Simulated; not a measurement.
# CH4Ge (triplet): correlated methods under varied settings

What do other methods and options give for CH4Ge (triplet) at this geometry, and how long do they take?

Computed with an electronic-structure code, Gaussian basis. Level: the settings change from run to run.

17 further runs of the same task are left out: 3 that didn't finish, 14 set aside as unsound or not needed.

## 1. The system

The geometry is a PBE0/def2-TZVP stationary point (not a proven minimum). No spin-orbit coupling is included. The filled d shell of Ge may be among the frozen orbitals whatever the setting's name suggests; the logs give the count.

6 atoms, charge 0, spin multiplicity 3.

Atoms are counted from 1 here; the program's logs count them from 0.

Bond lengths: Ge1–C2 1.925 Å, Ge1–H3 1.548 Å, Ge1–H4 1.548 Å, C2–H5 1.084 Å, C2–H6 1.087 Å. Angles: C2–Ge1–H3 111.4°, C2–Ge1–H4 111.4°, H3–Ge1–H4 108.7°, Ge1–C2–H5 122.3°, Ge1–C2–H6 121.7°, H5–C2–H6 115.9°.

## 2. MP2 on ROHF/cc-pVDZ

The input, in.yaml:

```yaml
crystal:
  periodic: [false, false, false]
  atoms:
    - {symbol: Ge, position_ang: [0.030694, 0.000000, 0.303527]}
    - {symbol: C, position_ang: [-0.061588, 0.000000, -1.618867]}
    - {symbol: H, position_ang: [-0.645657, 1.257889, 0.901692]}
    - {symbol: H, position_ang: [-0.645656, -1.257890, 0.901692]}
    - {symbol: H, position_ang: [0.825261, 0.000000, -2.241892]}
    - {symbol: H, position_ang: [-1.012086, 0.000000, -2.145491]}
basis:
  gaussian: {orbitals: cc-pVDZ}
magnetization: {spin_polarized: false, initial_magnetization: 2}
correlation: {method: mp2, electrons: outside_noble_gas}
accuracy: high
output: {forces: true}
```

Launch:

```console
dft run in.yaml --threads 1 --pin off --events-out ev --progress --plain --max-ram 2393MiB
```

Output:

```text
Functional definition: HF
  name "HF"
  cite "Fock, Z. Phys. 61, 126 (1930) doi:10.1007/BF01340294"
  parent pbe
  exchange = exact_x
  correlation = 0
1362 factors; integrals over basis functions are off by at most 4.5e-9 eV
mean field evaluation 1: about -57562.7394 eV, gradient 1.5e1 eV
mean field evaluation 2: about -57562.7708 eV, gradient 1.5e1 eV
mean field evaluation 4: about -57564.0973 eV, gradient 2.3e0 eV
mean field evaluation 8: about -57564.1219 eV, gradient 3.7e-4 eV
mean field -57564.12191329 eV, -2115.4424619502 hartree, gradient 3.0e-8 eV, S^2 2.000000; 0 other end points of the search recorded, 0 dependent functions left out
mean field evaluation 16: about -57562.7997 eV, gradient 1.2e1 eV
15 core orbitals not correlated: weight in the atoms' cores, before any rotation towards them, 0.999 or more for the frozen orbitals, at most 0.000 for the correlated occupied ones
reference -57564.12191329 eV, -2115.4424619502 hartree; 7, 5 occupied and 39, 41 virtual orbitals, 1362 factors
second order -5.45761078 eV of doubles, -0.08256092 eV of singles
the calculation of the forces begins
Total energy: -57569.66208499 eV, -2115.6460595050 hartree
Atom 0 at     0.030694     0.000000     0.303527 Å, force    -0.003116    -0.000000     0.376117 eV/Å
Atom 1 at    -0.061588     0.000000    -1.618867 Å, force     0.004858    -0.000000     0.061720 eV/Å
Atom 2 at    -0.645657     1.257889     0.901692 Å, force     0.005555    -0.010215     0.008081 eV/Å
Atom 3 at    -0.645656    -1.257890     0.901692 Å, force     0.005555     0.010215     0.008081 eV/Å
Atom 4 at     0.825261     0.000000    -2.241892 Å, force     0.317911     0.000000    -0.249632 eV/Å
Atom 5 at    -1.012086     0.000000    -2.145491 Å, force    -0.330762    -0.000000    -0.204366 eV/Å
Dipole moment:     0.021529     0.000000    -0.127627 e Å
```

It took 4.7 s on 1 thread of Arm Neoverse V2, shared host.

## 3. CCSDT/6-31G

in.yaml: that of step 2 with these lines changed.

```diff
@@ -10,6 +10,7 @@
 basis:
-  gaussian: {orbitals: cc-pVDZ}
+  gaussian: {orbitals: 6-31G}
 magnetization: {spin_polarized: false, initial_magnetization: 2}
-correlation: {method: mp2, electrons: outside_noble_gas}
-accuracy: high
+hamiltonian: {xc: {name: PBE}}
+correlation: {method: ccsdt, electrons: outside_noble_gas}
+scf: {lower_state_search: off}
 output: {forces: true}
```

Same command.

Output (excerpt; [...] marks lines left out):

```text
Functional definition: PBE
  name "PBE"
  cite "Perdew, Burke & Ernzerhof, Phys. Rev. Lett. 77, 3865 (1996) doi:10.1103/PhysRevLett.77.3865"
  parent pbe
[...]
894 factors; integrals over basis functions are off by at most 1.4e-7 eV
[...]
mean field -57596.93904795 eV, -2116.6484694048 hartree, gradient 1.6e-6 eV, S^2 2.000000; 0 other end points of the search recorded, 0 dependent functions left out
15 core orbitals not correlated: weight in the atoms' cores, before any rotation towards them, 0.997 or more for the frozen orbitals, at most 0.001 for the correlated occupied ones
reference -57554.59428454 eV, -2115.0923280518 hartree; 7, 5 occupied and 24, 26 virtual orbitals, 894 factors
second order -3.39845386 eV of doubles, -0.32877102 eV of singles
cycle   1  -4.16012935 eV  change   -4.4e-1 eV  update   6.4e-2
[...]
cycle  14  -4.52255649 eV  change    2.0e-7 eV  update   8.3e-7
[...]
Total energy: -57559.11684103 eV, -2115.2585289371 hartree
Atom 0 at     0.030694     0.000000     0.303527 Å, force     0.295945     0.000000     0.397271 eV/Å
Atom 1 at    -0.061588     0.000000    -1.618867 Å, force     0.003568     0.000000    -0.388602 eV/Å
Atom 2 at    -0.645657     1.257889     0.901692 Å, force    -0.148166     0.337767     0.181626 eV/Å
Atom 3 at    -0.645656    -1.257890     0.901692 Å, force    -0.148166    -0.337767     0.181626 eV/Å
Atom 4 at     0.825261     0.000000    -2.241892 Å, force     0.291634     0.000000    -0.208152 eV/Å
Atom 5 at    -1.012086     0.000000    -2.145491 Å, force    -0.294814    -0.000000    -0.163770 eV/Å
Dipole moment:     0.010015     0.000000    -0.118285 e Å
Checks for a lower state left out: starts, cluster_reference, orbital_swaps, neighbouring_geometries, increment
```

Wall time 47 s (1 thread of Arm Neoverse V2, shared host); peak memory 0.79 GiB.

From the report: correlation -4.5226 eV; T1 0.024; largest double amplitude 0.04. The orbitals are Kohn-Sham ones, so correlation energy and T1 don't compare with those on Hartree-Fock orbitals.

## 4. CISD/cc-pVDZ

in.yaml: that of step 3 with these lines changed.

```diff
@@ -10,7 +10,5 @@
 basis:
-  gaussian: {orbitals: 6-31G}
+  gaussian: {orbitals: cc-pVDZ}
 magnetization: {spin_polarized: false, initial_magnetization: 2}
-hamiltonian: {xc: {name: PBE}}
-correlation: {method: ccsdt, electrons: outside_noble_gas}
-scf: {lower_state_search: off}
-output: {forces: true}
+correlation: {active_space: {ras: {orbitals: [10, 2, 39], electrons: 22, max_holes: 2, max_particles: 2}, fixed_orbitals: true}}
+accuracy: high
```

Launched as before.

Output:

```text
Functional definition: HF
  name "HF"
  cite "Fock, Z. Phys. 61, 126 (1930) doi:10.1007/BF01340294"
  parent pbe
  exchange = exact_x
  correlation = 0
1362 factors; integrals over basis functions are off by at most 4.5e-9 eV
mean field evaluation 1: about -57562.7394 eV, gradient 1.5e1 eV
mean field evaluation 2: about -57562.7708 eV, gradient 1.5e1 eV
mean field evaluation 4: about -57564.0973 eV, gradient 2.3e0 eV
mean field evaluation 8: about -57564.1219 eV, gradient 3.7e-4 eV
mean field -57564.12191329 eV, -2115.4424619502 hartree, gradient 3.0e-8 eV, S^2 2.000000; 0 other end points of the search recorded, 0 dependent functions left out
reference -57564.12191329 eV, -2115.4424619502 hartree; 22, 20 occupied and 39, 41 virtual orbitals, 1362 factors
state -57570.66580213 eV, -2115.6829454293 hartree
Total energy: -57570.66580213 eV, -2115.6829454293 hartree
```

Wall time 61 s (1 thread of Arm Neoverse V2, shared host); peak memory 0.46 GiB.

From the report: 641,042 determinants.

## 5. CISD/cc-pVDZ

in.yaml: that of step 4 with these lines changed.

```diff
@@ -12,3 +12,4 @@
 magnetization: {spin_polarized: false, initial_magnetization: 2}
+hamiltonian: {pseudopotentials: {relativity: none}}
 correlation: {active_space: {ras: {orbitals: [10, 2, 39], electrons: 22, max_holes: 2, max_particles: 2}, fixed_orbitals: true}}
-accuracy: high
+output: {forces: true}
```

Same command.

Output (excerpt; [...] marks lines left out):

```text
Functional definition: HF
  name "HF"
  cite "Fock, Z. Phys. 61, 126 (1930) doi:10.1007/BF01340294"
  parent pbe
[...]
631 factors; integrals over basis functions are off by at most 1.2e-3 eV
[...]
mean field -57564.12177170 eV, -2115.4424567469 hartree, gradient 8.4e-7 eV, S^2 2.000000; 0 other end points of the search recorded, 0 dependent functions left out
reference -57564.12177170 eV, -2115.4424567469 hartree; 22, 20 occupied and 39, 41 virtual orbitals, 631 factors
state -57570.66566289 eV, -2115.6829403124 hartree
[...]
Total energy: -57570.66566289 eV, -2115.6829403124 hartree
Atom 0 at     0.030694     0.000000     0.303527 Å, force    -0.089298    -0.000000     0.356403 eV/Å
Atom 1 at    -0.061588     0.000000    -1.618867 Å, force     0.002871    -0.000000     0.103693 eV/Å
Atom 2 at    -0.645657     1.257889     0.901692 Å, force     0.045792    -0.081446    -0.024963 eV/Å
Atom 3 at    -0.645656    -1.257890     0.901692 Å, force     0.045792     0.081446    -0.024963 eV/Å
Atom 4 at     0.825261     0.000000    -2.241892 Å, force     0.290226     0.000000    -0.227502 eV/Å
Atom 5 at    -1.012086     0.000000    -2.145491 Å, force    -0.295383    -0.000000    -0.182668 eV/Å
Dipole moment:     0.022421     0.000000    -0.126816 e Å
```

It took 87 s on 1 thread of Arm Neoverse V2, shared host; peak memory 0.46 GiB.

From the report: 641,042 determinants.

## 6. All runs side by side

Where basis and cores are those of an earlier UCCSDT(Q)/cc-pVDZ run (-57570.8862 eV), and the state is the same kind, the miss against it is given.

```
                        level         correlated  functions  energy (eV)  from UCCSDT(Q) (meV)   time
          MP2 on ROHF/cc-pVDZ  outside noble gas         61  -57569.6621                1224.1  4.7 s
CCSDT/6-31G (on PBE orbitals)  outside noble gas         46  -57559.1168                         47 s
                 CISD/cc-pVDZ            valence         61  -57570.6658                         61 s
                 CISD/cc-pVDZ            valence         61  -57570.6657                         87 s
```

## 7. What came out

| quantity | value |
| --- | --- |
| runs | 4 |
| quickest | MP2 on ROHF/cc-pVDZ, 4.7 s |
| slowest | CISD/cc-pVDZ, 87 s |

What this shows: Total energies in different bases, with other cores or another treatment of relativity can't be set against each other. CISD/cc-pVDZ took 18 times as long as MP2 on ROHF/cc-pVDZ; the jobs differ in more than the method.
